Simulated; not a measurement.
TiMoC2, 4 atoms in the cell. It takes space group R-3m (No. 166, trigonal). The conventional cell has a = 3.064 Å, b = 3.064 Å, c = 15.170 Å, α = 90.00°, β = 90.00°, γ = 120.00°. Around Mo (site symmetry -3m) lie 6 C at 2.19 Å. Around Ti (site symmetry -3m) lie 6 C at 2.16 Å. C (site symmetry 3m) has 3 Ti at 2.16 Å and 3 Mo at 2.19 Å as nearest neighbours. The cell comes from a database or a generator and needn't be the stable form of this composition.

```yaml
Program: an electronic-structure code
Task: single point
Functional: PBE
Potentials_or_basis: built-in PAW
Cutoff: "420 eV (not typed: the program's choice for these potentials)"
k_mesh: 10 × 10 × 10
Occupations: fermi-dirac, width 0.05 eV
Spin: no spin polarisation
```

Potentials or basis: built-in PAW.

Run with:

```console
$ dft run input.yaml --threads 2 --pin off --max-ram 5120MiB --backend cpu --events-out ev --progress --plain --runs-dir out
```

Hardware: 2 threads of Intel(R) Xeon(R) Processor @ 2.70GHz, on a shared host.

Problem. How long does it take, and how much memory?

Solution. Run time: 4.3 s on 2 threads of Intel(R) Xeon(R) Processor @ 2.70GHz, with other jobs on the host, peak memory 0.43 GiB. Counts: scf iterations 6, plane waves 803, k points 116, bands 21.
